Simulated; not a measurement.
# LiVO2: magnetic order and moments, part 3 of 4

This session on LiVO2 sets out to find which magnetic order is lowest.

DFT PBE, scalar-relativistic, plane waves, PAW for the base; runs at other levels say so in their headings and inputs. Steps at another level of theory say so in their titles or inputs.

## 5. Start: ferromagnetic, with U = 3 eV

input.yaml reads:

```yaml
crystal:
  lattice:
    - [1.4186513254, 0.8190587246, 4.92447]
    - [-1.4186513254, 0.8190587246, 4.92447]
    - [0.0, -1.6381174492, 4.92447]
  atoms:
    - { symbol: Li, position: [0.0, 0.0, 0.0] }
    - { symbol: V, position: [0.5, 0.5, 0.5], spin: 2.0 }
    - { symbol: O, position: [0.2418, 0.2418, 0.2418] }
    - { symbol: O, position: [0.7582, 0.7582, 0.7582] }
basis:
  ecutwfc: 420
kpoints:
  mp_grid: { grid: [18, 18, 18] }
hamiltonian:
  xc: pbe
  hubbard: { sites: [{ species: V, l: d, u_eff: 3.0 }] }
scf:
  occupations: { method: gaussian, width: 0.05 }
output:
  forces: true
  stress: true
  eigenvalues: true
  populations: true
magnetization:
  spin_polarized: true
```

On the command line:

```
dft run input.yaml --threads 1 --pin off --max-ram 2560MiB --backend cpu --events-out ev --progress --plain --runs-dir out
```

The log of the run:

```text
Warning: RAYON_NUM_THREADS=1 ignored (pool sized by the plan → 1); use --threads N
basis.fft_grid_basis auto: the FFT boxes are laid along the combinations [[1, 0, -1], [0, 1, -1], [0, 0, 1]] of the cell's own vectors, 2.837, 2.837 and 5.190 Å long. The dense box has 20×20×36 points. Along the cell's own vectors, as sized, it would have 36×36×36, 3.24 times as many. Of the 12 symmetry operations that the crystal satisfies within crystal.symmetry.tolerance (time reversal apart; of a slab, those that keep its plane) the dense box along the cell's own vectors carries 12, and the one as laid loses 8 of those. basis.fft_grid_basis: typed keeps the cell's own vectors: state it where this run's energies or levels are differenced outside the engine with another run's, or held beside a run that keeps those vectors.
Li: projections on atomic orbitals take those of the free atom 1s2 2s1, of charge +0.00 (hamiltonian.pseudopotentials.projection_atoms); the dataset's partial waves leave at most 8.9e-11 of an orbital's norm unspanned inside its sphere
V: projections on atomic orbitals take those of the free atom [Ne] 3s2 3p6 3d3 4s2, of charge +0.00 (hamiltonian.pseudopotentials.projection_atoms); the dataset's partial waves leave at most 5.8e-7 of an orbital's norm unspanned inside its sphere
O: projections on atomic orbitals take those of the free atom [He] 2s2 2p4, of charge +0.00 (hamiltonian.pseudopotentials.projection_atoms); the dataset's partial waves leave at most 1.9e-8 of an orbital's norm unspanned inside its sphere
Engine: dft, x86_64-unknown-linux-gnu
Pseudopotentials: kind: paw
Pseudopotential: Li, paw, valence charge 3, recommended cutoff 420 eV (normal), Li.paw
Pseudopotential: V, paw, valence charge 13, recommended cutoff 420 eV (normal), V.paw
Pseudopotential: O, paw, valence charge 6, recommended cutoff 420 eV (normal), O.paw
Functional definition: PBE
  parameter kappa = 0.804
  parameter beta = 0.06672455060314922
  exchange = pbe_x(kappa = kappa, mu = beta*pi^2/3)
  correlation = pbe_c(beta = beta)
Crystal: 4 atoms, lattice volume = 34.332 Å³
Basis set: ecut = 420 eV, 671 PW (Γ), FFT grids on a1−a3, a2−a3, a3, exchange–correlation on 40×40×72 points (8 copies of the dense FFT grid, shifted against one another)
Bands: 19, of which v1, the nominal top of the filled ones, is band 14 counted from 1 (13 counted from 0)
Symmetry: 12 space group operations
Space group: R-3m (ITA 166), of the structure as read, at distance tolerance 3.3e-5 Å
Magnetic group: BNS 166.97 (UNI 1327), of the structure as read, at distance tolerance 3.3e-5 Å
k-points: 580 of 5832
Non-local potential: Li, projectors of the file, l = 0: 3, l = 1: 2, l = 2: 1
Non-local potential: V, projectors of the file, l = 0: 3, l = 1: 2, l = 2: 3, l = 3: 1
Non-local potential: O, projectors of the file, l = 0: 2, l = 1: 2, l = 2: 1
PAW form: soft (Blöchl's): semilocal exchange-correlation on the pseudo side does not see the compensation charge
PAW one-centre angular grid: Li, 110 points (default); XC on 64 Gauss nodes
PAW one-centre angular grid: V, 590 points (default); XC on 64 Gauss nodes
PAW one-centre angular grid: O, 110 points (default); XC on 64 Gauss nodes
Initial density: superposition of atomic densities (chi_scale 0.1, normalization cell, long waves kept (reshape's long-wave potential 0.07 eV rms))
Starting moments: Σ|m| = 2 μB on 1 of 4 sites
Initial wavefunctions: pseudopotential atomic-orbital guess
Functional: x = pbe(κ = 0.804, μ = 0.2195149727645171), c = pbe(β = 0.06672455060314922)
SCF iter   1: F=—  HF=-4253.342247 eV  |F-HF|=—  |Δ(HF+E_count)|=         —  Δρ=7.12e-2 (↑7.12e-2 ↓4.91e-2)  dr2=5.04e0  dr2_m=1.66e-1  M=2.000 μB ∫|m|=2.322 μB  β_m=1.00  ethr=3.10e-3  ⟨swp⟩=4.1  Hψ=85894  notcnv=0
preconditioner: auto → Kerker (q_TF=auto, 2.637 Å⁻¹)  [metal: Δε(μ)=0.002 eV  Ē_g=10.799 eV  σ=0.050 eV  W_gap=0.03  n_scr=10 (ndim 8)  ℏωp=26.9 eV  f_vac=0.000  D(μ)=1.84/eV (n_scr^D=22)]
spin=Collinear: Kerker preconditioning applied to the charge; magnetization (m = ρ↑ − ρ↓) channel mixes plain (no charge-response kernel on spin).
SCF iter   2: F=—  HF=-4253.117093 eV  |F-HF|=—  |Δ(HF+E_count)|=   2.25e-1  Δρ=2.75e-2 (↑2.75e-2 ↓2.40e-2)  dr2=1.00e0  dr2_m=1.87e-2  M=2.000 μB ∫|m|=2.249 μB  β_m=0.30  ethr=3.10e-3  ⟨swp⟩=2.5  Hψ=50623  notcnv=0  defer=580
SCF iter   3: F=—  HF=-4253.212740 eV  |F-HF|=—  |Δ(HF+E_count)|=   9.56e-2  Δρ=2.10e-2 (↑2.10e-2 ↓1.48e-2)  dr2=4.05e-1  dr2_m=2.71e-2  M=2.000 μB ∫|m|=2.194 μB  β_m=0.30  ethr=3.10e-3  ⟨swp⟩=2.0  Hψ=27391  notcnv=0  defer=580
SCF iter   4: F=—  HF=-4253.308695 eV  |F-HF|=—  |Δ(HF+E_count)|=   9.60e-2  Δρ=1.42e-2 (↑1.42e-2 ↓8.71e-3)  dr2=5.77e-2  dr2_m=2.64e-2  M=2.000 μB ∫|m|=2.151 μB  β_m=0.30  ethr=1.45e-3  ⟨swp⟩=2.1  Hψ=36953  notcnv=0  defer=580
SCF iter   5: F=—  HF=-4253.404479 eV  |F-HF|=—  |Δ(HF+E_count)|=   9.58e-2  Δρ=1.10e-2 (↑1.10e-2 ↓6.46e-3)  dr2=2.56e-2  dr2_m=2.13e-2  M=2.000 μB ∫|m|=2.134 μB  β_m=0.30  ethr=2.06e-4  ⟨swp⟩=2.4  Hψ=42639  notcnv=0  defer=580
SCF iter   6: F=—  HF=-4253.476013 eV  |F-HF|=—  |Δ(HF+E_count)|=   7.15e-2  Δρ=8.74e-3 (↑8.74e-3 ↓6.63e-3)  dr2=6.01e-3  dr2_m=1.68e-2  M=2.000 μB ∫|m|=2.115 μB  β_m=0.30  ethr=9.16e-5  ⟨swp⟩=2.1  Hψ=36742  notcnv=0  defer=580
SCF iter   7: F=—  HF=-4253.530571 eV  |F-HF|=—  |Δ(HF+E_count)|=   5.46e-2  Δρ=8.19e-3 (↑8.19e-3 ↓5.19e-3)  dr2=2.73e-3  dr2_m=1.37e-2  M=2.000 μB ∫|m|=2.098 μB  β_m=0.30  ethr=2.15e-5  ⟨swp⟩=2.0  Hψ=40579  notcnv=0  defer=580
SCF iter   8: F=—  HF=-4253.569528 eV  |F-HF|=—  |Δ(HF+E_count)|=   3.90e-2  Δρ=6.10e-3 (↑6.10e-3 ↓5.11e-3)  dr2=2.56e-4  dr2_m=9.78e-3  M=2.000 μB ∫|m|=2.086 μB  β_m=0.30  ethr=9.74e-6  ⟨swp⟩=2.0  Hψ=44562  notcnv=0  defer=580
SCF iter   9: F=—  HF=-4253.595869 eV  |F-HF|=—  |Δ(HF+E_count)|=   2.63e-2  Δρ=5.58e-3 (↑5.58e-3 ↓4.00e-3)  dr2=4.94e-4  dr2_m=7.09e-3  M=2.000 μB ∫|m|=2.076 μB  β_m=0.30  ethr=9.13e-7  ⟨swp⟩=2.0  Hψ=44090  notcnv=0  defer=580
Mixer restart at iter 9: flushing history
spin-set hold released at iteration 9 (site moments contracting): the magnetisation degrees of freedom join the quasi-Newton model from the next iteration; the mixer history was flushed
SCF iter  10: F=—  HF=-4253.613660 eV  |F-HF|=—  |Δ(HF+E_count)|=   1.78e-2  Δρ=5.05e-3 (↑5.05e-3 ↓3.07e-3)  dr2=6.90e-4  dr2_m=5.07e-3  M=2.000 μB ∫|m|=2.068 μB  β_m=0.50  ethr=9.13e-7  ⟨swp⟩=2.0  Hψ=38656  notcnv=0  defer=580
SCF iter  11: F=—  HF=-4253.643882 eV  |F-HF|=—  |Δ(HF+E_count)|=   3.02e-2  Δρ=1.36e-3 (↑1.36e-3 ↓1.26e-3)  dr2=2.63e-4  dr2_m=3.84e-4  M=2.000 μB ∫|m|=2.046 μB  β_m=0.67  ethr=9.13e-7  ⟨swp⟩=2.5  Hψ=44467  notcnv=0  defer=580
SCF iter  12: F=—  HF=-4253.644899 eV  |F-HF|=—  |Δ(HF+E_count)|=   1.02e-3  Δρ=7.07e-4 (↑7.07e-4 ↓2.44e-4)  dr2=1.23e-4  dr2_m=5.43e-5  M=2.000 μB ∫|m|=2.041 μB  β_m=0.77  ethr=9.13e-7  ⟨swp⟩=2.1  Hψ=39433  notcnv=0  defer=580
SCF iter  13: F=—  HF=-4253.644957 eV  |F-HF|=—  |Δ(HF+E_count)|=   5.76e-5  Δρ=2.26e-4 (↑1.78e-4 ↓2.26e-4)  dr2=1.62e-5  dr2_m=7.02e-6  M=2.000 μB ∫|m|=2.040 μB  β_m=0.83  ethr=4.38e-7  ⟨swp⟩=2.5  Hψ=33433  notcnv=0  defer=580
SCF iter  14: F=—  HF=-4253.644978 eV  |F-HF|=—  |Δ(HF+E_count)|=   2.08e-5  Δρ=5.56e-5 (↑5.56e-5 ↓2.33e-5)  dr2=9.76e-7  dr2_m=2.85e-7  M=2.000 μB ∫|m|=2.039 μB  β_m=0.92  ethr=5.78e-8  ⟨swp⟩=2.1  Hψ=35420  notcnv=0  defer=580
SCF iter  15: F=—  HF=-4253.644979 eV  |F-HF|=—  |Δ(HF+E_count)|=   9.05e-7  Δρ=1.49e-5 (↑9.69e-6 ↓1.49e-5)  dr2=2.12e-7  dr2_m=7.60e-9  M=2.000 μB ∫|m|=2.039 μB  β_m=0.96  ethr=3.49e-9  ⟨swp⟩=2.0  Hψ=33410  notcnv=0  defer=580
SCF iter  16: F=-4253.644979 eV  HF=-4253.644979 eV  |F-HF|=3.16e-8  |Δ(HF+E_count)|=   2.69e-9  Δρ=4.40e-6 (↑4.40e-6 ↓3.55e-6)  dr2=4.08e-8  dr2_m=6.41e-10  M=2.000 μB ∫|m|=2.039 μB  ethr=3.57e-10  ⟨swp⟩=6.2  Hψ=71914  notcnv=0
SCF 1 converged in 16 iterations: F = -4253.644979 eV  dr2 = 4.08e-8
Symmetry: 4 space group operations
k-points: 1550 of 5832
Initial density: read from a saved state, or passed on in memory by an earlier SCF of this step, an earlier step, the calling program or the single point that the run made first
Starting moments: Σ|m| = 2 μB on 1 of 4 sites; this step starts from the density that it was given
Initial wavefunctions: those read from a saved state, or passed on in memory by an earlier step or the calling program
iter 1 solved again at ethr=1.46e-10 eV; its pass at ethr=3.57e-6 eV (dr2=4.08e-8 eV) is discarded
SCF iter   1: F=—  HF=-4253.644979 eV  |F-HF|=—  |Δ(HF+E_count)|=         —  Δρ=4.40e-6 (↑4.40e-6 ↓3.55e-6)  dr2=4.08e-8  dr2_m=6.42e-10  M=2.000 μB ∫|m|=2.039 μB  ethr=1.46e-10  ⟨swp⟩=1.0  Hψ=314095  notcnv=0
preconditioner: auto → none  [insulator: Δε(μ)=1.658 eV  Ē_g=12.017 eV  σ=0.050 eV  W_gap=1.00  n_scr=10 (ndim 8)  ℏωp=26.9 eV  f_vac=0.000  D(μ)=0.00/eV (n_scr^D=0)  ε∞_Penn≈6.0]
SCF iter   2: F=—  HF=-4253.644979 eV  |F-HF|=—  |Δ(HF+E_count)|=   5.30e-8  Δρ=1.29e-5 (↑1.29e-5 ↓8.79e-6)  dr2=2.54e-7  dr2_m=1.60e-9  M=2.000 μB ∫|m|=2.039 μB  β_m=0.30  ethr=1.46e-10  ⟨swp⟩=4.8  Hψ=193395  notcnv=0
SCF iter   3: F=-4253.644979 eV  HF=-4253.644979 eV  |F-HF|=2.38e-8  |Δ(HF+E_count)|=   5.45e-8  Δρ=4.74e-6 (↑4.60e-6 ↓4.74e-6)  dr2=2.60e-8  dr2_m=7.73e-11  M=2.000 μB ∫|m|=2.039 μB  ethr=1.46e-10  ⟨swp⟩=1.0  Hψ=198016  notcnv=0
SCF 2 converged in 3 iterations: F = -4253.644979 eV  dr2 = 2.60e-8
SCF converged after 16 iterations
Magnetization: 2.0000 μB (15.0000 up, 13.0000 down)
Absolute magnetization: 2.0400 μB (∫|ρ↑−ρ↓|, with the PAW one-centre terms)
Spin contamination: 0.0092 ħ² per cell (⟨S²⟩ above its minimum at these occupations)
Per-site moments (μB) at R_I (Å): [(-0.0008490547605192852, 0.8762139341925124), (1.5009460519819595, 0.8162367629468913), (0.021480089260896167, 0.8162367629468913), (0.021480089260896396, 0.8162367629468913)]
Free energy (F): -4253.644979 eV
Harris-Foulkes:  -4253.644979 eV  (|F-HF|=3.16e-8)
Internal energy: -4253.644979 eV  (E = F + TS)
E sigma→0 (E₀):  -4253.644979 eV
Fermi energy:    12.071333 eV
--- Per-component energies (eV) ---
  E_band       = -262.487270
  E_kinetic    = 715.396001
  E_local      = -2086.480389  (includes V_loc(G=0)·N_el)
  E_nonlocal   = 18.801460
  E_hartree    = 872.526118
  E_xc         = -291.167374
  E_vxc        = -370.755718  (∫ρ·V_xc dr)
  E_hubbard    = 1.796413  (on-site DFT+U / exact-exchange correction)
  E_vhub       = -1.508580  (the Hubbard potential's part of the band-sum identity)
  E_paw        = -1451.462668  (= ΣΔE_a)
  E_vpaw       = -283.006141  (= ΣTr[D̂ρ^β])
  E_aug_tail   = 0.005245  (compensation charges beyond the density's cutoff)
  E_ewald      = -2033.059785
  E_smearing   = -0.000000  (= −TS)
  E_closure    = -0.000000  (closes the sum)
  Σ components = -4253.644979   (vs F -4253.644979, Δ=0.00e0)
--- Forces (eV/Å), atoms counted from 1 ---
  atom   1  Li     0.00000000     0.00000000     0.00000000
  atom   2  V     -0.00000000     0.00000000     0.00000000
  atom   3  O      0.00000000    -0.00000000     1.22344584
  atom   4  O      0.00000000     0.00000000    -1.22344584
  max |Σ_I F_I| component: 2.22e-16 eV/Å
--- Stress (GPa, compression-positive) ---
       25.429252       0.000000       0.000000
        0.000000      25.429252      -0.000000
        0.000000      -0.000000      10.717540
  P = ⅓ Tr σ = 20.5253 GPa (205.253 kbar)
--- Band table (eV; the first three rows and the last of 1160) ---
  k-point 0 ↑: bands = ["-53.8019", "-33.8111", "-27.8989", "-27.3684", "-27.3684", "-8.5718", "-7.1339", "4.2925", "6.4149", "6.4149", "8.5001", "9.0181", "9.0181", "9.6715", "9.6715", "12.9050", "15.4908", "15.4908", "16.4223"]
  k-point 1 ↑: bands = ["-53.8001", "-33.8101", "-27.8956", "-27.3837", "-27.3716", "-8.5323", "-7.1345", "4.3433", "6.2942", "6.4450", "8.5657", "8.6986", "8.8027", "9.8281", "9.8748", "12.9169", "15.3863", "15.4844", "16.5610"]
  k-point 2 ↑: bands = ["-53.7947", "-33.8073", "-27.8861", "-27.4277", "-27.3808", "-8.4179", "-7.1362", "4.4900", "6.0110", "6.5272", "8.0558", "8.4379", "8.6893", "10.0128", "10.2079", "12.9510", "15.1755", "15.4692", "16.9475"]
  k-point 579 ↓: bands = ["-51.9550", "-33.8142", "-26.5284", "-25.3116", "-25.3116", "-8.3353", "-7.2578", "5.6167", "6.9650", "6.9650", "7.0346", "9.0177", "9.0177", "14.2399", "14.6792", "14.6792", "16.3941", "16.3941", "18.1226"]
Occupation matrices written to <dir>
--- Löwdin populations: 4 sites ---
  site symbol       q [e]    m [muB]
     0     Li      2.2726     0.0045
     1      V     11.7727     1.9494
     2      O      6.9026     0.0181
     3      O      6.9026     0.0181
  spilling = 0.005336 (of n_electrons = 28.000000)
```

It took 2.3 min on 1 thread of Intel Xeon at 2.60GHz (Ice Lake), shared host; peak memory 2.1 GiB.

Read-out: -1063.4112 eV/atom at zero smearing, pressure 20.53 GPa, largest force 1.223 eV/Å and a gap of 1.66 eV on the mesh. Site moments in spheres: V +1.50 μB; cell moment 2.00 μB.

[end of part 3 of 4]
